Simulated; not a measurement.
# CH₄AlCl₂N: a short trajectory

Aim: follow CH₄AlCl₂N for 20 steps with a Langevin thermostat (300 K) and see how far bonds stretch and how energy moves between motion and potential.

The runs use an electronic-structure code, Gaussian basis; r2SCAN/def2-SVP.

### 1 The geometry

The geometry comes from an earlier relaxation with PBE0-D4/def2-TZVP; it is a stationary point, not always the lowest conformer.

SMILES `C[NH][Al]([Cl])[Cl]`, 9 atoms, charge 0, spin multiplicity 1.

Atoms are counted from 1 here; the program's logs count them from 0.

Bond lengths: C1–N2 1.449 Å, C1–H6 1.092 Å, C1–H7 1.095 Å, C1–H8 1.095 Å, N2–Al3 1.748 Å, N2–H9 1.009 Å, Al3–Cl4 2.084 Å, Al3–Cl5 2.083 Å. Angles: N2–C1–H6 109.9°, N2–C1–H7 112.0°, N2–C1–H8 112.0°, H6–C1–H7 107.4°, H6–C1–H8 107.4°, H7–C1–H8 108.0°, C1–N2–Al3 128.6°, C1–N2–H9 112.6°, Al3–N2–H9 118.8°, N2–Al3–Cl4 120.0°, N2–Al3–Cl5 119.8°, Cl4–Al3–Cl5 120.2°.

### 2 Dynamics

in.yaml reads:

```yaml
crystal:
  periodic: [false, false, false]
  atoms:
    - {symbol: C, position_ang: [-0.551199, -0.601323, 1.053946]}
    - {symbol: N, position_ang: [0.315977, 0.330627, 0.361106]}
    - {symbol: Al, position_ang: [0.532208, 0.545909, -1.360516]}
    - {symbol: Cl, position_ang: [-0.544187, -0.630925, -2.701582]}
    - {symbol: Cl, position_ang: [1.867763, 1.980649, -2.065746]}
    - {symbol: H, position_ang: [-1.099168, -1.207674, 0.330256]}
    - {symbol: H, position_ang: [-1.291390, -0.087738, 1.677117]}
    - {symbol: H, position_ang: [0.012852, -1.287637, 1.694859]}
    - {symbol: H, position_ang: [0.845645, 0.911714, 0.993459]}
basis:
  gaussian: {orbitals: def2-SVP}
hamiltonian: {xc: {name: r2SCAN}}
md: {timestep: 1 fs, n_steps: 20, ensemble: nvt_langevin, temperature: 300, initial_velocities: maxwell_boltzmann, friction: 0.01, seed: 84}
```

Started as:

```
$ dft run in.yaml --threads 4 --pin off --events-out ev --progress --plain --max-ram 10444MiB
```

Output, shortened:

```text
Functional definition: r2SCAN
  name "r2SCAN"
  cite "Furness, Kaplan, Ning, Perdew & Sun, J. Phys. Chem. Lett. 11, 8208 (2020) doi:10.1021/acs.jpclett.0c02405"
  cite "Furness, Kaplan, Ning, Perdew & Sun, J. Phys. Chem. Lett. 11, 9248 (2020) doi:10.1021/acs.jpclett.0c03077"
  parent r2scan
[...]
1145 factors; their error is unknown
[...]
mean field -34223.69541205 eV, -1257.6976087388 hartree, gradient 1.5e-5 eV, S^2 0.000000; 0 other end points of the search recorded, 0 dependent functions left out
[...]
reference -34223.69542258 eV, -1257.6976091258 hartree; 32, 32 occupied and 70, 70 virtual orbitals, 1145 factors
md step     0: t =     0.00 fs  T =   266.7 K  F+E_penalty+E_count = -34223.69541205 eV  E_kin = 0.310224 eV  (29 SCF iters)
[...]
md step     5: t =     5.00 fs  T =   173.0 K  F+E_penalty+E_count = -34223.59104885 eV  E_kin = 0.201232 eV  (30 SCF iters)
[...]
md step    10: t =    10.00 fs  T =   190.5 K  F+E_penalty+E_count = -34223.58003599 eV  E_kin = 0.221578 eV  (29 SCF iters)
[...]
md step    15: t =    15.00 fs  T =   213.7 K  F+E_penalty+E_count = -34223.60376208 eV  E_kin = 0.248588 eV  (29 SCF iters)
[...]
md step    19: t =    19.00 fs  T =   141.3 K  F+E_penalty+E_count = -34223.51515074 eV  E_kin = 0.164358 eV  (28 SCF iters)
[...]
md step    20: t =    20.00 fs  T =   154.8 K  F+E_penalty+E_count = -34223.51765672 eV  E_kin = 0.180097 eV  (28 SCF iters)
Total energy: -34223.51766719 eV, -1257.6910767356 hartree
Atom 0 at    -0.661968    -0.481489     1.109932 Å, force     0.155552     0.971462    -0.991254 eV/Å
Atom 1 at     0.310728     0.273366     0.353877 Å, force     0.743274     1.338951     0.138825 eV/Å
Atom 2 at     0.538306     0.581788    -1.361863 Å, force    -0.035371    -0.175539     0.303904 eV/Å
Atom 3 at    -0.475284    -0.666261    -2.665165 Å, force    -0.311230    -0.262546    -0.425870 eV/Å
Atom 4 at     1.863925     2.010629    -2.091017 Å, force     0.155133     0.165106    -0.000757 eV/Å
Atom 5 at    -1.197191    -0.996210     0.325815 Å, force    -0.781758    -0.912558     0.131101 eV/Å
Atom 6 at    -1.364924     0.128025     1.705794 Å, force     0.023057     0.088879    -0.061056 eV/Å
Atom 7 at    -0.116491    -1.131737     1.755578 Å, force     0.131989    -1.185299     0.863814 eV/Å
Atom 8 at     0.936655     0.815027     0.954070 Å, force    -0.080646    -0.028456     0.041294 eV/Å
Dipole moment:    -0.049846     0.017635     0.520693 e Å
```

Run time: 37 s. Hardware: 4 threads of Arm Neoverse V2, shared host; peak memory 0.44 GiB.

### 3 Frames and traces

Every 1 steps, with energies from the start:

```csv
time (fs),T (K),potential (meV),C1–H8 (Å)
0.0,267,0.0,1.095
1.0,250,8.0,1.128
2.0,223,55.9,1.153
3.0,170,102.7,1.166
4.0,160,115.1,1.159
5.0,173,104.4,1.135
6.0,186,103.4,1.103
7.0,153,128.3,1.075
8.0,138,156.8,1.060
9.0,142,153.5,1.063
10.0,190,115.4,1.081
11.0,214,75.3,1.105
12.0,216,61.8,1.129
13.0,230,72.2,1.144
14.0,213,87.8,1.147
15.0,214,91.7,1.136
16.0,229,93.0,1.114
17.0,213,112.5,1.086
18.0,165,151.9,1.063
19.0,141,180.3,1.056
20.0,155,177.8,1.066
```

Positions (Å) and forces (eV/Å) at 20.0 fs:

```xyz
9

C    -0.662   -0.481    1.110    0.156    0.971   -0.991
N     0.311    0.273    0.354    0.743    1.339    0.139
Al    0.538    0.582   -1.362   -0.035   -0.176    0.304
Cl   -0.475   -0.666   -2.665   -0.311   -0.263   -0.426
Cl    1.864    2.011   -2.091    0.155    0.165   -0.001
H    -1.197   -0.996    0.326   -0.782   -0.913    0.131
H    -1.365    0.128    1.706    0.023    0.089   -0.061
H    -0.116   -1.132    1.756    0.132   -1.185    0.864
H     0.937    0.815    0.954   -0.081   -0.028    0.041
```

### 4 Outcome

| quantity | value |
| --- | --- |
| length | 20 steps of 1.0 fs |
| temperature, first and last frame | 267, 155 K |
| temperature, second half | mean 198 K, from 141 to 230 K |
| swing of the potential | 180 meV |
| range of C1–H8 | 1.056 to 1.166 Å |

From 267 K at the start the temperature swings between 138 and 267 K: with 9 atoms there is no steady value. The first value differs from the one set because the log counts other degrees of freedom than the draw of velocities did. C1–H8 swings most, by 0.11 Å; no bond breaks. A run of 20 fs gives no averages.
